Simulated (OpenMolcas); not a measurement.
# Pr²⁺ among point charges: CASSCF levels and susceptibility

How does a field of 2 point charges split the states of Pr²⁺, and what χT follows?

The numbers are computed with OpenMolcas 26.06 (state-averaged CASSCF, spin-orbit coupling by RASSI with atomic mean-field integrals), except any that are marked as measured or tabulated.

### 1 The atom as given

| Property | Result |
| --- | --- |
| Species | Pr²⁺ (praseodymium, Z = 59, 57 electrons) |
| Basis | ANO-RCC-VDZP [7s6p4d2f1g], 68 functions |
| Scalar Hamiltonian | DKH2, point nucleus |
| Inactive shells | 1s 2s 2p 3s 3p 3d 4s 4p 4d 5s 5p |
| Active space | 3 electrons in 7 orbitals (4f) |
| Some configurations of this space | 4f³ |
| Orbitals | optimised for the highest spin of each parity, averaged over all roots |

The outer shells:

4f3
```
4f [↑ ][↑ ][↑ ][  ][  ][  ][  ]
```

The ion sits among 2 point charges of -1 e arranged as a linear pair (D∞h), 3.12 Å from the ion.

The work runs as a chain of OpenMolcas steps in one folder; each step below is one input file. Labels, J, g values, rates, χT and fits are worked out afterwards by a script from the matrices that RASSI stores. The input lists half of the charges; inversion (Group=XYZ) makes the rest.

### 2 Basis and integrals

File a.inp:

```
&GATEWAY
Coord
1

Pr 0.0 0.0 0.0
Basis=ANO-RCC-VDZP
Group=XYZ
NoMove
AngMom=0.0 0.0 0.0
AMFI
XField
1 Angstrom 0
0.000000 0.000000 3.120000 -1.000000
&SEWARD
```

What it wrote:

```text
Basis set label: PR.ANO-RCC...7S6P4D2F1G.

      Electronic valence basis set:
      ------------------
      Associated Effective Charge  59.000000 au
      Associated Actual Charge     59.000000 au
      Nuclear Model: Point charge

      Shell  nPrim  nBasis  Cartesian Spherical Contaminant
         s      25       7        X
         p      22       6        X
         d      15       4                 X
         f      11       2                 X
         g       4       1                 X
                  Relativistic Douglas-Kroll-Hess integrals:
                    - DKH order of Hamiltonian: 2
                    - DKH order of Properties : 0
                  Atomic mean-field integrals
```

### 3 CASSCF: quartets of odd parity, 35 roots

File a.inp:

```
&RASSCF
FileOrb=start.orb
Symmetry=2
Spin=4
nActEl=3 0 0
Inactive=15 12
Ras2=0 7
CIRoot=35 35 1
SDav=35
CIMx=300
Iter=120 100
PrWF=0.3
OrbListing=Nothing
MaxOrb=0
>>> COPY $Project.JobIph JOB001
```

start.orb holds the contracted functions of the basis, ordered by shell, or the orbitals of the step before.

What it wrote:

```text
Wave function specifications:
      -----------------------------

      Number of closed shell electrons          54
      Number of electrons in active shells       3
      Max number of holes in RAS1 space          0
      Max nr of electrons in RAS3 space          0
      Number of inactive orbitals               27
      Number of active orbitals                  7
      Number of secondary orbitals              34
      Spin quantum number                      1.5
      State symmetry                             2
Orbital specifications:
      -----------------------

      Symmetry species                           1   2
                                                ag  au
      Frozen orbitals                            0   0
      Inactive orbitals                         15  12
      Active orbitals                            0   7
      RAS1 orbitals                              0   0
      RAS2 orbitals                              0   7
      RAS3 orbitals                              0   0
      Secondary orbitals                        21  13
      Deleted orbitals                           0   0
      Number of basis functions                 36  32
      Number of CSFs                            35
      Number of root(s) required                35
      Iter CI   SX   CI       RASSCF       Energy    max ROT     max BLB   max BLB  Level Ln srch  Step   QN
          iter iter root      energy       change     param      element    value   shift minimum  type update
 Nr of preliminary CI iterations:   1
      Total energies have been shifted. Add                -9000.00 au
        1   1    7    0  -229.80931397    0.00E+00   5.19E-02   11  24 2  1.07E-01*  0.80   0.00    SX    NO
        2   1    6    0  -229.82867844   -1.94E-02* -1.14E-02   12  25 1 -3.64E-02*  0.67   0.00    SX    NO
        3   1    6    0  -229.83013571   -1.46E-03* -4.70E-03   11  24 2  9.83E-03*  0.70   0.00    SX    NO
        4   1    6    0  -229.83030588   -1.70E-04* -1.17E-03   12  22 2  3.68E-03*  0.68   0.00    SX    NO
        5   1    6    0  -229.83032745   -2.16E-05* -6.43E-04   12  22 2  1.10E-03*  0.69   0.89    QN   YES
        6   1    5    0  -229.83033094   -3.50E-06* -3.20E-04   12  22 2  5.74E-04*  0.69   1.50    LS   YES
        7   1    5    0  -229.83033138   -4.36E-07*  2.08E-04   12  22 2  3.13E-04*  0.69   1.00    QN   YES
        8   1    4    0  -229.83033153   -1.53E-07*  7.76E-05   12  29 2 -6.83E-05   0.69   1.22    QN   YES
        9   1    4    0  -229.83033154   -1.10E-08*  1.89E-05   15  20 1 -2.19E-05   0.69   1.17    QN   YES
       10   1    3    0  -229.83033155   -7.64E-10   4.25E-06   12  22 2 -7.35E-06   0.69   1.20    QN   YES
      Convergence after 10 iterations
       11   1    3    0  -229.83033155   -4.18E-11   4.25E-06   12  22 2 -2.02E-06   0.69   1.20    QN   YES
      Natural orbitals and occupation numbers for root  1
      sym 2:  -0.000000   0.500000   0.500000   0.500000   0.500000   0.500000   0.500000
      Natural orbitals and occupation numbers for root  2
      sym 2:   0.000000   0.500000   0.500000   0.500000   0.500000   0.500000   0.500000
      Natural orbitals and occupation numbers for root  3
      sym 2:   1.000000   0.500000   0.000000  -0.000000   0.500000   0.500000   0.500000
::    RASSCF root number  1 Total energy:  -9229.88890749
::    RASSCF root number  2 Total energy:  -9229.88890749
::    RASSCF root number  3 Total energy:  -9229.88801711
::    RASSCF root number  4 Total energy:  -9229.88801711
::    RASSCF root number  5 Total energy:  -9229.88759566
::    RASSCF root number  6 Total energy:  -9229.88759566
::    RASSCF root number  7 Total energy:  -9229.88732229
::    RASSCF root number  8 Total energy:  -9229.88732229
::    RASSCF root number  9 Total energy:  -9229.88710228
::    RASSCF root number 10 Total energy:  -9229.88710228
::    RASSCF root number 11 Total energy:  -9229.88694432
::    RASSCF root number 12 Total energy:  -9229.88694432
::    RASSCF root number 13 Total energy:  -9229.88688560
::    RASSCF root number 14 Total energy:  -9229.83198765
::    RASSCF root number 15 Total energy:  -9229.83153699
::    RASSCF root number 16 Total energy:  -9229.83153699
::    RASSCF root number 17 Total energy:  -9229.83048300
::    RASSCF root number 18 Total energy:  -9229.83047179
::    RASSCF root number 19 Total energy:  -9229.83047179
::    RASSCF root number 20 Total energy:  -9229.82876432
::    RASSCF root number 21 Total energy:  -9229.82876432
::    RASSCF root number 22 Total energy:  -9229.79771187
::    RASSCF root number 23 Total energy:  -9229.79771187
::    RASSCF root number 24 Total energy:  -9229.79769927
::    RASSCF root number 25 Total energy:  -9229.79769927
::    RASSCF root number 26 Total energy:  -9229.79764087
::    RASSCF root number 27 Total energy:  -9229.79744454
::    RASSCF root number 28 Total energy:  -9229.79744454
::    RASSCF root number 29 Total energy:  -9229.79721181
::    RASSCF root number 30 Total energy:  -9229.79721181
```

### 4 Reference wave functions, doublets of odd parity, 112 roots

File a.inp:

```
&RASSCF
FileOrb=start.orb
Symmetry=2
Spin=2
nActEl=3 0 0
Inactive=15 12
Ras2=0 7
CIRoot=112 112 1
SDav=112
CIMx=300
Iter=120 100
PrWF=0.3
OrbListing=Nothing
MaxOrb=0
CIOnly
>>> COPY $Project.JobIph JOB002
```

What it wrote:

```text
Wave function specifications:
      -----------------------------

      Number of closed shell electrons          54
      Number of electrons in active shells       3
      Max number of holes in RAS1 space          0
      Max nr of electrons in RAS3 space          0
      Number of inactive orbitals               27
      Number of active orbitals                  7
      Number of secondary orbitals              34
      Spin quantum number                      0.5
      State symmetry                             2
Orbital specifications:
      -----------------------

      Symmetry species                           1   2
                                                ag  au
      Frozen orbitals                            0   0
      Inactive orbitals                         15  12
      Active orbitals                            0   7
      RAS1 orbitals                              0   0
      RAS2 orbitals                              0   7
      RAS3 orbitals                              0   0
      Secondary orbitals                        21  13
      Deleted orbitals                           0   0
      Number of basis functions                 36  32
      Number of CSFs                           112
      Number of root(s) required               112
      Iter CI   SX   CI       RASSCF       Energy    max ROT     max BLB   max BLB  Level Ln srch  Step   QN
          iter iter root      energy       change     param      element    value   shift minimum  type update
 Nr of preliminary CI iterations:   1
        1   1    0    0 -9229.74434902    0.00E+00   0.00E+00   14  27 2 -6.08E-03*  0.00   0.00    SX    NO
      Natural orbitals and occupation numbers for root  1
      sym 2:   0.461043   0.448315   0.364689   0.364689   0.461043   0.448315   0.451906
      Natural orbitals and occupation numbers for root  2
      sym 2:   0.468571   0.377706   0.411338   0.381575   0.461998   0.437104   0.461708
      Natural orbitals and occupation numbers for root  3
      sym 2:   0.461998   0.468571   0.381575   0.377706   0.461708   0.437104   0.411338
::    RASSCF root number  1 Total energy:  -9229.83197056
::    RASSCF root number  2 Total energy:  -9229.83194207
::    RASSCF root number  3 Total energy:  -9229.83194207
::    RASSCF root number  4 Total energy:  -9229.83185923
::    RASSCF root number  5 Total energy:  -9229.83185923
::    RASSCF root number  6 Total energy:  -9229.83175152
::    RASSCF root number  7 Total energy:  -9229.83175152
::    RASSCF root number  8 Total energy:  -9229.83174349
::    RASSCF root number  9 Total energy:  -9229.83174349
::    RASSCF root number 10 Total energy:  -9229.83166359
::    RASSCF root number 11 Total energy:  -9229.83166359
::    RASSCF root number 12 Total energy:  -9229.81431145
::    RASSCF root number 13 Total energy:  -9229.81413579
::    RASSCF root number 14 Total energy:  -9229.81413579
::    RASSCF root number 15 Total energy:  -9229.81360291
::    RASSCF root number 16 Total energy:  -9229.81360291
::    RASSCF root number 17 Total energy:  -9229.81273073
::    RASSCF root number 18 Total energy:  -9229.81273073
::    RASSCF root number 19 Total energy:  -9229.81157529
::    RASSCF root number 20 Total energy:  -9229.81157529
::    RASSCF root number 21 Total energy:  -9229.80697864
::    RASSCF root number 22 Total energy:  -9229.80697864
::    RASSCF root number 23 Total energy:  -9229.80518320
::    RASSCF root number 24 Total energy:  -9229.80518320
::    RASSCF root number 25 Total energy:  -9229.80377715
::    RASSCF root number 26 Total energy:  -9229.80377715
::    RASSCF root number 27 Total energy:  -9229.80269037
::    RASSCF root number 28 Total energy:  -9229.80269037
::    RASSCF root number 29 Total energy:  -9229.80189541
::    RASSCF root number 30 Total energy:  -9229.80189541
```

CIOnly: the orbitals of an earlier block are kept, and only the CI is solved.

(Part 1 of 2 ends here.)

The OpenMolcas run behind this needed 50 s of wall time on one thread (processor not recorded).
